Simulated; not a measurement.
# Li2S: energies, forces and stress near the listed structure

Aim: see how energy, forces, stress and gap of Li2S answer to moves of single atoms, random distortions, further strains and shifts, distortions that keep the symmetry. Nothing is relaxed unless a step says so.

Computed with an electronic-structure code (DFT PBE, scalar-relativistic, plane waves, PAW, unless a step's input says otherwise).

1 further run of the same task is left out (set aside as unsound or not needed).

### 1 The starting structure

The structure is cubic, space group Fm-3m (No. 225). The conventional cell has a = 5.708 Å, b = 5.708 Å, c = 5.708 Å, α = 90.00°, β = 90.00°, γ = 90.00°. Li (site symmetry -43m) has 4 S at 2.47 Å as nearest neighbours. Around S (site symmetry m-3m) lie 8 Li at 2.47 Å.

Coordinates:

```
CELL_PARAMETERS angstrom
0.00000 2.85400 2.85400
2.85400 0.00000 2.85400
2.85400 2.85400 0.00000
ATOMIC_POSITIONS crystal
Li 0.25000 0.25000 0.25000
Li 0.75000 0.75000 0.75000
S 0.00000 0.00000 0.00000
```

The structure comes from the Crystallography Open Database.

### 2 A distortion that keeps the symmetry

The change: strain xx, yy, zz, yz, xz, xy = -3.5, -3.5, -3.5, +0.0, +0.0, +0.0 %.

input.yaml reads:

```yaml
crystal:
  lattice:
    - [0.0, 2.7536819, 2.7536819]
    - [2.7536819, 0.0, 2.7536819]
    - [2.7536819, 2.7536819, 0.0]
  atoms:
    - { symbol: Li, position: [0.25, 0.25, 0.25] }
    - { symbol: Li, position: [0.75, 0.75, 0.75] }
    - { symbol: S, position: [0.0, 0.0, 0.0] }
basis:
  ecutwfc: 420
kpoints:
  mp_grid: { grid: [8, 8, 8] }
hamiltonian:
  xc: pbe
scf:
  occupations: { method: gaussian, width: 0.02 }
output:
  forces: true
  stress: true
  eigenvalues: true
```

The log of the run (excerpt; [...] marks lines left out):

```text
Warning: RAYON_NUM_THREADS=1 ignored (pool sized by the plan → 1); use --threads N
[...]
Pseudopotentials: kind: paw
Pseudopotential: Li, paw, valence charge 3, recommended cutoff 420 eV (normal), Li.paw
Pseudopotential: S, paw, valence charge 6, recommended cutoff 420 eV (normal), S.paw
Functional definition: PBE
[...]
Crystal: 3 atoms, lattice volume = 41.761 Å³
Basis set: ecut = 420 eV, 869 PW (Γ), exchange–correlation on 54×54×54 points (8 copies of the dense FFT grid, shifted against one another)
Bands: 10, of which v1, the nominal top of the filled ones, is band 6 counted from 1 (5 counted from 0)
Symmetry: 48 space group operations
Space group: Fm-3m (ITA 225), of the structure as read, at distance tolerance 3.5e-5 Å
k-points: 29 of 512
[...]
SCF iter   1: F=—  HF=-1315.435802 eV  |F-HF|=—  |Δ(HF+E_count)|=         —  Δρ=3.08e-4  dr2=2.79e-5  ethr=1.77e-3  ⟨swp⟩=5.0  Hψ=1855  notcnv=0
[...]
SCF iter   6: F=-1315.435322 eV  HF=-1315.435322 eV  |F-HF|=6.70e-8  |Δ(HF+E_count)|=   1.90e-7  Δρ=1.18e-5  dr2=8.97e-8  ethr=8.33e-10  ⟨swp⟩=2.4  Hψ=997  notcnv=0
[...]
SCF converged after 6 iterations
Free energy (F): -1315.435322 eV
[...]
E sigma→0 (E₀):  -1315.435322 eV
Fermi energy:    4.753050 eV
[...]
--- Forces (eV/Å), atoms counted from 1 ---
  atom   1  Li     0.00000000    -0.00000000    -0.00000000
  atom   2  Li     0.00000000    -0.00000000    -0.00000000
  atom   3  S     -0.00000000     0.00000000     0.00000000
[...]
--- Stress (GPa, compression-positive) ---
        5.299263      -0.000000       0.000000
       -0.000000       5.299263      -0.000000
        0.000000       0.000000       5.299263
  P = ⅓ Tr σ = 5.2993 GPa (52.993 kbar)
--- Band table (eV; the first three rows and the last of 29) ---
  k-point 0: bands = ["-40.8872", "-40.8239", "-8.2125", "3.0992", "3.0992", "3.0992", "7.9109", "9.3469", "9.3469", "9.3469"]
[...]
```

It took 0.67 s on 1 thread of an x86-64 CPU, shared host; peak memory 0.35 GiB.

### 3 A change within a subgroup

Against the listed cell: strain xx, yy, zz, yz, xz, xy = +1.3, +1.3, +1.3, -2.0, -2.0, +2.0 %; atoms moved by 0.03 Å root mean square, at most 0.04 Å.

input.yaml reads:

```yaml
crystal:
  lattice:
    - [0.0, 2.83450718, 2.83450718]
    - [2.83450718, 0.0, 2.83450718]
    - [2.94866718, 2.94866718, -0.11416]
  atoms:
    - { symbol: Li, position: [0.2462836014, 0.2462836014, 0.2611491959] }
    - { symbol: Li, position: [0.7537163986, 0.7537163986, 0.7388508041] }
    - { symbol: S, position: [0.0, 0.0, 0.0] }
basis:
  ecutwfc: 420
kpoints:
  mp_grid: { grid: [8, 8, 8] }
hamiltonian:
  xc: pbe
scf:
  occupations: { method: gaussian, width: 0.02 }
output:
  forces: true
  stress: true
  eigenvalues: true
  populations: true
```

The log of the run (excerpt; [...] marks lines left out):

```text
Warning: RAYON_NUM_THREADS=1 ignored (pool sized by the plan → 1); use --threads N
[...]
Pseudopotentials: kind: paw
Pseudopotential: Li, paw, valence charge 3, recommended cutoff 420 eV (normal), Li.paw
Pseudopotential: S, paw, valence charge 6, recommended cutoff 420 eV (normal), S.paw
Functional definition: PBE
[...]
Crystal: 3 atoms, lattice volume = 48.299 Å³
Basis set: ecut = 420 eV, 941 PW (Γ), exchange–correlation on 54×54×60 points (8 copies of the dense FFT grid, shifted against one another)
Bands: 10, of which v1, the nominal top of the filled ones, is band 6 counted from 1 (5 counted from 0)
Symmetry: 12 space group operations
Space group: R-3m (ITA 166), of the structure as read, at distance tolerance 3.6e-5 Å
k-points: 65 of 512
[...]
SCF iter   1: F=—  HF=-1315.473756 eV  |F-HF|=—  |Δ(HF+E_count)|=         —  Δρ=3.92e-4  dr2=8.68e-5  ethr=1.77e-3  ⟨swp⟩=5.2  Hψ=4025  notcnv=0
[...]
SCF iter   6: F=-1315.473655 eV  HF=-1315.473655 eV  |F-HF|=3.29e-8  |Δ(HF+E_count)|=   1.62e-7  Δρ=7.41e-6  dr2=4.35e-8  ethr=8.33e-10  ⟨swp⟩=2.5  Hψ=2236  notcnv=0
[...]
SCF converged after 6 iterations
Free energy (F): -1315.473655 eV
[...]
E sigma→0 (E₀):  -1315.473655 eV
Fermi energy:    3.798416 eV
[...]
--- Forces (eV/Å), atoms counted from 1 ---
  atom   1  Li    -0.05851795    -0.05851795     0.05851795
  atom   2  Li     0.05851795     0.05851795    -0.05851795
  atom   3  S     -0.00000000     0.00000000    -0.00000000
[...]
--- Stress (GPa, compression-positive) ---
       -1.442209      -1.153634       1.153634
       -1.153634      -1.442209       1.153634
        1.153634       1.153634      -1.442209
  P = ⅓ Tr σ = -1.4422 GPa (-14.422 kbar)
--- Band table (eV; the first three rows and the last of 65) ---
  k-point 0: bands = ["-42.2078", "-42.1718", "-8.8625", "1.8779", "2.1471", "2.1471", "6.0077", "7.9159", "8.4800", "8.4800"]
[...]
--- Löwdin populations: 3 sites ---
  site symbol       q [e]
     0     Li      2.3575
     1     Li      2.3575
     2      S      7.1415
  spilling = 0.011952 (of n_electrons = 12.000000)
```

Wall time 1.5 s (1 thread of an x86-64 CPU, shared host); peak memory 0.38 GiB.

Site by site:

| atom | Löwdin electrons |
| --- | --- |
| Li1 | 2.36 |
| Li2 | 2.36 |
| S3 | 7.14 |

### 4 A random distortion, cell strained

The change: strain xx, yy, zz, yz, xz, xy = +3.4, +1.3, +2.8, -0.9, +3.0, -0.5 %; atoms moved by 0.06 Å root mean square, at most 0.06 Å.

input.yaml reads:

```yaml
crystal:
  lattice:
    - [0.07112168, 2.8638463, 2.90614258]
    - [3.03568564, -0.041383, 3.01864726]
    - [2.93556732, 2.87623266, 0.05873532]
  atoms:
    - { symbol: Li, position: [0.2394166083, 0.2387123336, 0.2649491941] }
    - { symbol: Li, position: [0.7553170988, 0.7633829713, 0.7483864751] }
    - { symbol: S, position: [0.0052680448, -0.0020970568, -0.0133339173] }
basis:
  ecutwfc: 420
kpoints:
  mp_grid: { grid: [8, 8, 8] }
hamiltonian:
  xc: pbe
scf:
  occupations: { method: gaussian, width: 0.02 }
output:
  forces: true
  stress: true
  eigenvalues: true
```

The log of the run (excerpt; [...] marks lines left out):

```text
Warning: RAYON_NUM_THREADS=1 ignored (pool sized by the plan → 1); use --threads N
[...]
Pseudopotentials: kind: paw
Pseudopotential: Li, paw, valence charge 3, recommended cutoff 420 eV (normal), Li.paw
Pseudopotential: S, paw, valence charge 6, recommended cutoff 420 eV (normal), S.paw
Functional definition: PBE
[...]
Crystal: 3 atoms, lattice volume = 49.977 Å³
Basis set: ecut = 420 eV, 969 PW (Γ), exchange–correlation on 60×60×60 points (8 copies of the dense FFT grid, shifted against one another)
Bands: 10, of which v1, the nominal top of the filled ones, is band 6 counted from 1 (5 counted from 0)
Symmetry: 1 space group operations
Space group: P1 (ITA 1), of the structure as read, at distance tolerance 3.7e-5 Å
k-points: 260 of 512 (time reversal used)
[...]
SCF iter   1: F=—  HF=-1315.437614 eV  |F-HF|=—  |Δ(HF+E_count)|=         —  Δρ=3.77e-4  dr2=7.54e-5  ethr=1.77e-3  ⟨swp⟩=5.3  Hψ=16111  notcnv=0
[...]
SCF iter   7: F=-1315.437647 eV  HF=-1315.437647 eV  |F-HF|=1.17e-8  |Δ(HF+E_count)|=   4.33e-8  Δρ=4.52e-6  dr2=1.60e-8  ethr=8.33e-10  ⟨swp⟩=4.0  Hψ=7286  notcnv=0
[...]
SCF converged after 7 iterations
Free energy (F): -1315.437647 eV
[...]
E sigma→0 (E₀):  -1315.437647 eV
Fermi energy:    3.552459 eV
[...]
--- Forces (eV/Å), atoms counted from 1 ---
  atom   1  Li    -0.09133082    -0.09247725     0.21661345
  atom   2  Li    -0.13113625    -0.04871528    -0.13785617
  atom   3  S      0.22247059     0.14119469    -0.07875762
[...]
--- Stress (GPa, compression-positive) ---
       -2.820729       0.406304      -1.537304
        0.406304      -1.613408       0.246541
       -1.537304       0.246541      -2.295369
  P = ⅓ Tr σ = -2.2432 GPa (-22.432 kbar)
--- Band table (eV; the first three rows and the last of 260) ---
  k-point 0: bands = ["-42.4957", "-42.4629", "-9.0098", "1.7191", "1.8164", "1.9112", "5.6404", "7.7581", "8.0448", "8.3369"]
[...]
```

Wall time 7 s (1 thread of an x86-64 CPU, shared host); peak memory 0.52 GiB.

### 5 A change within the space group

The change: strain xx, yy, zz, yz, xz, xy = +4.5, +4.5, +4.5, +0.0, +0.0, +0.0 %.

input.yaml reads:

```yaml
crystal:
  lattice:
    - [0.0, 2.98288664, 2.98288664]
    - [2.98288664, 0.0, 2.98288664]
    - [2.98288664, 2.98288664, 0.0]
  atoms:
    - { symbol: Li, position: [0.25, 0.25, 0.25] }
    - { symbol: Li, position: [0.75, 0.75, 0.75] }
    - { symbol: S, position: [0.0, 0.0, 0.0] }
basis:
  ecutwfc: 420
kpoints:
  mp_grid: { grid: [8, 8, 8] }
hamiltonian:
  xc: pbe
scf:
  occupations: { method: gaussian, width: 0.02 }
output:
  forces: true
  stress: true
  eigenvalues: true
```

The log of the run (excerpt; [...] marks lines left out):

```text
Warning: RAYON_NUM_THREADS=1 ignored (pool sized by the plan → 1); use --threads N
[...]
Pseudopotentials: kind: paw
Pseudopotential: Li, paw, valence charge 3, recommended cutoff 420 eV (normal), Li.paw
Pseudopotential: S, paw, valence charge 6, recommended cutoff 420 eV (normal), S.paw
Functional definition: PBE
[...]
Crystal: 3 atoms, lattice volume = 53.081 Å³
Basis set: ecut = 420 eV, 1037 PW (Γ), exchange–correlation on 60×60×60 points (8 copies of the dense FFT grid, shifted against one another)
Bands: 10, of which v1, the nominal top of the filled ones, is band 6 counted from 1 (5 counted from 0)
Symmetry: 48 space group operations
Space group: Fm-3m (ITA 225), of the structure as read, at distance tolerance 3.8e-5 Å
k-points: 29 of 512
[...]
SCF iter   1: F=—  HF=-1315.409190 eV  |F-HF|=—  |Δ(HF+E_count)|=         —  Δρ=2.93e-4  dr2=4.84e-5  ethr=1.77e-3  ⟨swp⟩=5.3  Hψ=1785  notcnv=0
[...]
SCF iter   6: F=-1315.409245 eV  HF=-1315.409245 eV  |F-HF|=6.68e-8  |Δ(HF+E_count)|=   2.40e-7  Δρ=1.00e-5  dr2=8.76e-8  ethr=8.33e-10  ⟨swp⟩=2.4  Hψ=999  notcnv=0
[...]
SCF converged after 6 iterations
Free energy (F): -1315.409245 eV
[...]
E sigma→0 (E₀):  -1315.409245 eV
Fermi energy:    3.176844 eV
[...]
--- Forces (eV/Å), atoms counted from 1 ---
  atom   1  Li    -0.00000000    -0.00000000     0.00000000
  atom   2  Li    -0.00000000    -0.00000000     0.00000000
  atom   3  S     -0.00000000     0.00000000     0.00000000
[...]
--- Stress (GPa, compression-positive) ---
       -4.200584       0.000000       0.000000
        0.000000      -4.200584      -0.000000
       -0.000000      -0.000000      -4.200584
  P = ⅓ Tr σ = -4.2006 GPa (-42.006 kbar)
--- Band table (eV; the first three rows and the last of 29) ---
  k-point 0: bands = ["-43.0079", "-42.9834", "-9.2388", "1.4528", "1.4528", "1.4528", "5.0609", "7.5795", "7.5795", "7.5795"]
[...]
```

Run time: 0.75 s. Hardware: 1 thread of an x86-64 CPU, shared host; peak memory 0.36 GiB.

### 6 A distortion that keeps the symmetry

The change: strain xx, yy, zz, yz, xz, xy = -0.3, -0.3, -0.3, +0.0, +0.0, +0.0 %.

input.yaml, as its differences from that of step 5:

```diff
@@ -2,5 +2,5 @@
   lattice:
-    - [0.0, 2.98288664, 2.98288664]
-    - [2.98288664, 0.0, 2.98288664]
-    - [2.98288664, 2.98288664, 0.0]
+    - [0.0, 2.84438202, 2.84438202]
+    - [2.84438202, 0.0, 2.84438202]
+    - [2.84438202, 2.84438202, 0.0]
   atoms:
```

The log of the run (excerpt; [...] marks lines left out):

```text
Warning: RAYON_NUM_THREADS=1 ignored (pool sized by the plan → 1); use --threads N
[...]
Pseudopotentials: kind: paw
Pseudopotential: Li, paw, valence charge 3, recommended cutoff 420 eV (normal), Li.paw
Pseudopotential: S, paw, valence charge 6, recommended cutoff 420 eV (normal), S.paw
Functional definition: PBE
[...]
Crystal: 3 atoms, lattice volume = 46.025 Å³
Basis set: ecut = 420 eV, 893 PW (Γ), exchange–correlation on 54×54×54 points (8 copies of the dense FFT grid, shifted against one another)
Bands: 10, of which v1, the nominal top of the filled ones, is band 6 counted from 1 (5 counted from 0)
Symmetry: 48 space group operations
Space group: Fm-3m (ITA 225), of the structure as read, at distance tolerance 3.6e-5 Å
k-points: 29 of 512
[...]
SCF iter   1: F=—  HF=-1315.506214 eV  |F-HF|=—  |Δ(HF+E_count)|=         —  Δρ=3.50e-4  dr2=6.15e-5  ethr=1.77e-3  ⟨swp⟩=5.1  Hψ=1817  notcnv=0
[...]
SCF iter   6: F=-1315.505807 eV  HF=-1315.505807 eV  |F-HF|=6.35e-8  |Δ(HF+E_count)|=   2.00e-7  Δρ=1.06e-5  dr2=8.44e-8  ethr=8.33e-10  ⟨swp⟩=2.2  Hψ=1000  notcnv=0
[...]
SCF converged after 6 iterations
Free energy (F): -1315.505807 eV
[...]
E sigma→0 (E₀):  -1315.505807 eV
Fermi energy:    4.067515 eV
[...]
--- Forces (eV/Å), atoms counted from 1 ---
  atom   1  Li    -0.00000000    -0.00000000    -0.00000000
  atom   2  Li    -0.00000000    -0.00000000     0.00000000
  atom   3  S     -0.00000000     0.00000000     0.00000000
[...]
--- Stress (GPa, compression-positive) ---
        0.369163      -0.000000      -0.000000
       -0.000000       0.369163       0.000000
        0.000000      -0.000000       0.369163
  P = ⅓ Tr σ = 0.3692 GPa (3.692 kbar)
--- Band table (eV; the first three rows and the last of 29) ---
  k-point 0: bands = ["-41.7755", "-41.7320", "-8.6636", "2.3735", "2.3735", "2.3735", "6.6644", "8.5948", "8.5948", "8.5948"]
[...]
```

It took 0.69 s on 1 thread of an x86-64 CPU, shared host; peak memory 0.35 GiB.

[end of part 1 of 2]
